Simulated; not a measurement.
# C₆H₁₄CdO₂: single points with varied inputs, part 2 of 2

Gaussian basis; the settings change from run to run. Earlier steps stand in the parts before.

## (6) PBE-QIDH/x2c-TZVPPall

This run has multiplicity 3, a grid of angular degree 11.

Input file in.yaml:

```yaml
crystal:
  periodic: [false, false, false]
  atoms:
    - {symbol: C, position_ang: [-0.283015, 1.855053, -2.001351]}
    - {symbol: C, position_ang: [0.902696, 1.042489, -2.493136]}
    - {symbol: C, position_ang: [0.453067, -0.148495, -3.321701]}
    - {symbol: O, position_ang: [1.744345, 0.659451, -1.441622]}
    - {symbol: Cd, position_ang: [1.052335, -0.524647, -0.026159]}
    - {symbol: O, position_ang: [0.578317, -1.817836, 1.383570]}
    - {symbol: C, position_ang: [-0.191383, -1.397545, 2.475052]}
    - {symbol: C, position_ang: [0.522845, -0.339447, 3.298185]}
    - {symbol: C, position_ang: [-1.571583, -0.928684, 2.046962]}
    - {symbol: H, position_ang: [-0.882177, 2.244417, -2.828981]}
    - {symbol: H, position_ang: [-0.941967, 1.227969, -1.384814]}
    - {symbol: H, position_ang: [0.058186, 2.694882, -1.393143]}
    - {symbol: H, position_ang: [1.512991, 1.692794, -3.139451]}
    - {symbol: H, position_ang: [-0.118102, 0.159512, -4.201771]}
    - {symbol: H, position_ang: [1.316460, -0.728716, -3.652472]}
    - {symbol: H, position_ang: [-0.193717, -0.804833, -2.723028]}
    - {symbol: H, position_ang: [-0.319184, -2.289402, 3.108684]}
    - {symbol: H, position_ang: [0.635166, 0.584298, 2.713646]}
    - {symbol: H, position_ang: [-0.031146, -0.086776, 4.206391]}
    - {symbol: H, position_ang: [1.517704, -0.687137, 3.582654]}
    - {symbol: H, position_ang: [-2.061826, -1.693650, 1.441810]}
    - {symbol: H, position_ang: [-2.209492, -0.701075, 2.905324]}
    - {symbol: H, position_ang: [-1.490501, -0.012600, 1.445351]}
basis:
  gaussian: {orbitals: x2c-TZVPPall, final_grid: {core_spheres: 5, valence_spheres: 4, degree: 11}}
magnetization: {spin_polarized: true, initial_magnetization: 2}
hamiltonian: {xc: {name: PBE-QIDH}}
output: {forces: true}
```

Command:

```
dft run in.yaml --threads 4 --pin off --events-out ev --progress --plain --max-ram 46080MiB --backend cuda --devices 0, --max-vram 37GiB
```

Log (excerpt; [...] marks lines left out):

```text
Functional definition: PBE-QIDH
  name "PBE-QIDH"
  cite "Brémond, Sancho-García, Pérez-Jiménez & Adamo, J. Chem. Phys. 141, 031101 (2014) doi:10.1063/1.4890314"
  cite "Perdew, Burke & Ernzerhof, Phys. Rev. Lett. 77, 3865 (1996) doi:10.1103/PhysRevLett.77.3865"
[...]
3168 factors; integrals over basis functions are off by at most 9.2e-4 eV
[...]
mean field -162713.98920099 eV, -5979.6288116333 hartree, gradient 7.4e-6 eV, S^2 2.012918; 6 other end points of the search recorded, 0 dependent functions left out
22 core orbitals not correlated: weight in the atoms' cores, before any rotation towards them, 1.000 or more for the frozen orbitals, at most 0.000 for the correlated occupied ones
reference -162713.98921100 eV, -5979.6288120012 hartree; 36, 34 occupied and 465, 467 virtual orbitals, 3168 factors
second order -67.53841495 eV of doubles, -0.00000000 eV of singles
[...]
Atom 13 at    -0.118102     0.159512    -4.201771 Å, force     0.239346     0.305147     0.239718 eV/Å
Atom 14 at     1.316460    -0.728716    -3.652472 Å, force    -0.218521     0.084269     0.026976 eV/Å
Atom 15 at    -0.193717    -0.804833    -2.723028 Å, force     0.275360     0.178128    -0.214445 eV/Å
Atom 16 at    -0.319184    -2.289402     3.108684 Å, force    -0.111178     0.226094     0.036037 eV/Å
Atom 17 at     0.635166     0.584298     2.713646 Å, force     0.006784    -0.220908     0.095879 eV/Å
Atom 18 at    -0.031146    -0.086776     4.206391 Å, force     0.046421    -0.062038    -0.093557 eV/Å
Atom 19 at     1.517704    -0.687137     3.582654 Å, force    -0.186183     0.056005    -0.081829 eV/Å
Atom 20 at    -2.061826    -1.693650     1.441810 Å, force     0.134758     0.141167     0.088557 eV/Å
Atom 21 at    -2.209492    -0.701075     2.905324 Å, force     0.060643    -0.076263    -0.069116 eV/Å
Atom 22 at    -1.490501    -0.012600     1.445351 Å, force     0.039089    -0.216856     0.146099 eV/Å
Dipole moment:    -0.140337     0.833466    -1.080196 e Å
```

Run time: 26 s. Hardware: 1 × H100 (card shared with other runs) with 4 threads of AMD EPYC 7R13, shared host; peak host memory 5.2 GiB.

Largest force 4.501 eV/Å, dipole 6.59 D, ⟨S²⟩ 2.013.

## (7) RPA/def2-mTZVPP

Set apart from the defaults: relativity set to scalar.

in.yaml: that of step 6 with these lines changed.

```diff
@@ -27,5 +27,4 @@
 basis:
-  gaussian: {orbitals: x2c-TZVPPall, final_grid: {core_spheres: 5, valence_spheres: 4, degree: 11}}
-magnetization: {spin_polarized: true, initial_magnetization: 2}
-hamiltonian: {xc: {name: PBE-QIDH}}
-output: {forces: true}
+  gaussian: {orbitals: def2-mTZVPP}
+hamiltonian: {xc: {name: r2SCAN}, pseudopotentials: {relativity: scalar}}
+correlation: {method: rpa}
```

Command:

```
dft run in.yaml --threads 4 --pin off --events-out ev --progress --plain --max-ram 46080MiB --backend cpu
```

Log (excerpt; [...] marks lines left out):

```text
Functional definition: r2SCAN
  name "r2SCAN"
  cite "Furness, Kaplan, Ning, Perdew & Sun, J. Phys. Chem. Lett. 11, 8208 (2020) doi:10.1021/acs.jpclett.0c02405"
  cite "Furness, Kaplan, Ning, Perdew & Sun, J. Phys. Chem. Lett. 11, 9248 (2020) doi:10.1021/acs.jpclett.0c03077"
  parent r2scan
[...]
2539 factors; integrals over basis functions are off by at most 1.1e-3 eV
[...]
mean field -15114.26733968 eV, -555.4390799150 hartree, gradient 4.2e-6 eV, S^2 0.000000; 0 other end points of the search recorded, 0 dependent functions left out
8 core orbitals not correlated: weight in the atoms' cores, before any rotation towards them, 1.000 or more for the frozen orbitals, at most 0.000 for the correlated occupied ones
reference -15025.33555853 eV, -552.1708972378 hartree; 35, 35 occupied and 222, 222 virtual orbitals, 2539 factors
Total energy: -15089.99320151 eV, -554.5470217906 hartree
Relativity: scalar
```

Wall time 17 s (4 threads of AMD EPYC 7R13, shared host); peak memory 1.1 GiB.

## (8) B97M-V/def2-mTZVPP

in.yaml: that of step 7 with these lines changed.

```diff
@@ -28,3 +28,3 @@
   gaussian: {orbitals: def2-mTZVPP}
-hamiltonian: {xc: {name: r2SCAN}, pseudopotentials: {relativity: scalar}}
-correlation: {method: rpa}
+hamiltonian: {xc: {name: B97M-V}}
+output: {forces: true}
```

Launched as before.

Log (excerpt; [...] marks lines left out):

```text
Functional definition: B97M-V
  name "B97M-V"
  cite "Mardirossian & Head-Gordon, J. Chem. Phys. 142, 074111 (2015) doi:10.1063/1.4907719"
  cite "Becke, J. Chem. Phys. 107, 8554 (1997) doi:10.1063/1.475007"
  cite "Vydrov & Van Voorhis, J. Chem. Phys. 133, 244103 (2010) doi:10.1063/1.3521275"
  # Of w^i u^j: cxij and so on, Table III.
[...]
  gx(w, u) = cx00 + cx01*u + cx02*u^2 + (cx10 + cx11*u)*w
  gss(w, u) = css00 + css02*u^2 + css10*w + (css32*w^3 + css42*w^4)*u^2
  gos(w, u) = cos00 + cos01*u + cos03*u^3 + cos10*w + cos32*w^3*u^2
[...]
      + integral(e_c_pw_mod_opposite_spin*gos(b97_w_opposite, b97_u_opposite)) + vv10(b, c)
2587 factors; their error is unknown
[...]
mean field -15112.54142425 eV, -555.3756536926 hartree, gradient 2.9e-5 eV, S^2 0.000000; 0 other end points of the search recorded, 0 dependent functions left out
[...]
Atom 13 at    -0.118102     0.159512    -4.201771 Å, force     0.074829    -0.050094     0.112914 eV/Å
Atom 14 at     1.316460    -0.728716    -3.652472 Å, force    -0.135087     0.071545     0.048623 eV/Å
Atom 15 at    -0.193717    -0.804833    -2.723028 Å, force     0.077110     0.077773    -0.046789 eV/Å
Atom 16 at    -0.319184    -2.289402     3.108684 Å, force     0.023193     0.087086    -0.080784 eV/Å
Atom 17 at     0.635166     0.584298     2.713646 Å, force    -0.013950    -0.110595     0.045973 eV/Å
Atom 18 at    -0.031146    -0.086776     4.206391 Å, force     0.079762    -0.026920    -0.116638 eV/Å
Atom 19 at     1.517704    -0.687137     3.582654 Å, force    -0.140543     0.066268    -0.042262 eV/Å
Atom 20 at    -2.061826    -1.693650     1.441810 Å, force     0.064294     0.123085     0.079371 eV/Å
Atom 21 at    -2.209492    -0.701075     2.905324 Å, force     0.076456    -0.028532    -0.117498 eV/Å
Atom 22 at    -1.490501    -0.012600     1.445351 Å, force     0.009086    -0.105138     0.060328 eV/Å
Dipole moment:    -0.275784     0.137542     0.006785 e Å
```

Wall time 16 s (4 threads of AMD EPYC 7R13, shared host); peak memory 0.67 GiB.

Largest force 0.324 eV/Å, dipole 1.48 D.

## (9) wB97X-V/def2-TZVPD

Options: charge +1, multiplicity 2, atoms shaken by 0.03 Å.

Input file in.yaml:

```yaml
crystal:
  periodic: [false, false, false]
  atoms:
    - {symbol: C, position_ang: [-0.255663, 1.889885, -1.990551]}
    - {symbol: C, position_ang: [0.901877, 1.045697, -2.504025]}
    - {symbol: C, position_ang: [0.485215, -0.196608, -3.335713]}
    - {symbol: O, position_ang: [1.764120, 0.667111, -1.443354]}
    - {symbol: Cd, position_ang: [1.057760, -0.523054, -0.001651]}
    - {symbol: O, position_ang: [0.563551, -1.777383, 1.338340]}
    - {symbol: C, position_ang: [-0.188817, -1.397092, 2.428115]}
    - {symbol: C, position_ang: [0.481130, -0.306472, 3.277589]}
    - {symbol: C, position_ang: [-1.537782, -0.911706, 2.011863]}
    - {symbol: H, position_ang: [-0.863465, 2.282201, -2.858317]}
    - {symbol: H, position_ang: [-0.992740, 1.160074, -1.343721]}
    - {symbol: H, position_ang: [0.070222, 2.720737, -1.395378]}
    - {symbol: H, position_ang: [1.507942, 1.685378, -3.207363]}
    - {symbol: H, position_ang: [-0.028412, 0.111615, -4.191081]}
    - {symbol: H, position_ang: [1.331578, -0.666809, -3.666001]}
    - {symbol: H, position_ang: [-0.202214, -0.754184, -2.706429]}
    - {symbol: H, position_ang: [-0.318164, -2.375806, 3.068037]}
    - {symbol: H, position_ang: [0.634832, 0.635663, 2.647292]}
    - {symbol: H, position_ang: [-0.075635, -0.049154, 4.212928]}
    - {symbol: H, position_ang: [1.531027, -0.707507, 3.578082]}
    - {symbol: H, position_ang: [-2.099450, -1.707070, 1.439662]}
    - {symbol: H, position_ang: [-2.229928, -0.676224, 2.901124]}
    - {symbol: H, position_ang: [-1.462300, -0.013596, 1.450048]}
basis:
  gaussian: {orbitals: def2-TZVPD}
total_charge: 1
magnetization: {spin_polarized: true, initial_magnetization: 1}
hamiltonian: {xc: {name: wB97X-V}}
output: {forces: true}
```

Command:

```
dft run in.yaml --threads 4 --pin off --events-out ev --progress --plain --max-ram 46080MiB --backend cuda --devices 0, --max-vram 37GiB
```

Log (excerpt; [...] marks lines left out):

```text
Functional definition: wB97X-V
  name "wB97X-V"
  cite "Mardirossian & Head-Gordon, Phys. Chem. Chem. Phys. 16, 9904 (2014) doi:10.1039/C3CP54374A"
  cite "Becke, J. Chem. Phys. 107, 8554 (1997) doi:10.1063/1.475007"
  cite "Vydrov & Van Voorhis, J. Chem. Phys. 133, 244103 (2010) doi:10.1063/1.3521275"
[...]
      + integral(e_c_pw_opposite_spin*poly(b97_u_opposite, cos0, cos1)) + vv10(b, c)
2511 factors; their error is unknown
945 factors; integrals over basis functions are off by at most 1.4e-5 eV
[...]
mean field -15100.46304741 eV, -554.9317815310 hartree, gradient 1.8e-5 eV, S^2 0.755009; 2 other end points of the search recorded, 0 dependent functions left out
[...]
reference -15100.46304385 eV, -554.9317813999 hartree; 43, 42 occupied and 425, 426 virtual orbitals, 2511 factors
Total energy: -15100.46304385 eV, -554.9317813999 hartree
[...]
Atom 13 at    -0.028412     0.111615    -4.191081 Å, force    -1.049325     0.933164    -1.333351 eV/Å
Atom 14 at     1.331578    -0.666809    -3.666001 Å, force     2.170583    -1.786263    -0.530445 eV/Å
Atom 15 at    -0.202214    -0.754184    -2.706429 Å, force    -0.002584    -0.788958    -0.116184 eV/Å
Atom 16 at    -0.318164    -2.375806     3.068037 Å, force     0.286724     1.731834    -0.971537 eV/Å
Atom 17 at     0.634832     0.635663     2.647292 Å, force    -0.247383    -0.886979     0.705414 eV/Å
Atom 18 at    -0.075635    -0.049154     4.212928 Å, force     0.348360    -0.171459    -0.835927 eV/Å
Atom 19 at     1.531027    -0.707507     3.578082 Å, force    -1.630268     0.891558    -0.372724 eV/Å
Atom 20 at    -2.099450    -1.707070     1.439662 Å, force     0.628848     0.852215     0.261572 eV/Å
Atom 21 at    -2.229928    -0.676224     2.901124 Å, force     1.150722    -0.260058    -1.102589 eV/Å
Atom 22 at    -1.462300    -0.013596     1.450048 Å, force     0.080701     1.126744    -0.873563 eV/Å
Dipole moment:    -0.024539     0.778800    -1.251607 e Å
```

Wall time 13 s (1 × H100 (card shared with other runs) with 4 threads of AMD EPYC 7R13, shared host); peak host memory 1.5 GiB.

Largest force 3.717 eV/Å, ⟨S²⟩ 0.755.

## (10) The runs in one table

| level | charge | multiplicity | geometry | functions | energy (eV) | time |
| --- | --- | --- | --- | --- | --- | --- |
| wB97X/STO-3G | 0 | 1 | relaxed | 81 | -157725.272 | 4.6 s |
| B2PLYP/def2-TZVP | 0 | 1 | relaxed, point charge | 372 | -15101.479 | 3.3 s |
| SPW92/def2-TZVPP | 0 | 1 | relaxed | 500 | -15016.261 | 3 s |
| revPBE/def2-mTZVPP | 0 | 1 | relaxed | 265 | -15111.476 | 3.9 s |
| PBE-QIDH/x2c-TZVPPall | 0 | 3 | relaxed | 523 | -162736.502 | 26 s |
| RPA/def2-mTZVPP | 0 | 1 | relaxed | 265 | -15089.993 | 17 s |
| B97M-V/def2-mTZVPP | 0 | 1 | relaxed | 265 | -15112.542 | 16 s |
| wB97X-V/def2-TZVPD | 1 | 2 | shaken | 468 | -15100.463 | 13 s |

## (11) Outcome

This closing draws on all 2 parts.

| quantity | value |
| --- | --- |
| runs | 8 |
| quickest | SPW92/def2-TZVPP, 3 s |
| slowest | PBE-QIDH/x2c-TZVPPall, 26 s |
| spread of total energies, same state and geometry | 142709.0 eV |
| dipole, same state and geometry | 0.87 to 1.60 D |

PBE-QIDH/x2c-TZVPPall took 9 times as long as SPW92/def2-TZVPP. The jobs differ in tasks and options as well as level. The totals spread over 142709 eV; they can't be compared across methods or bases. Some of these runs are scalar-relativistic and others not, which shifts the totals of all-electron atoms past neon by eV; core potentials, where a basis has them, take the core out of the total altogether. At the PBE0-D4/def2-TZVP geometry and in the same state, runs without warnings or point charges leave forces up to 4.73 eV/Å (wB97X/STO-3G). At that geometry and state the dipole changes by 84 % between the lowest and highest value.
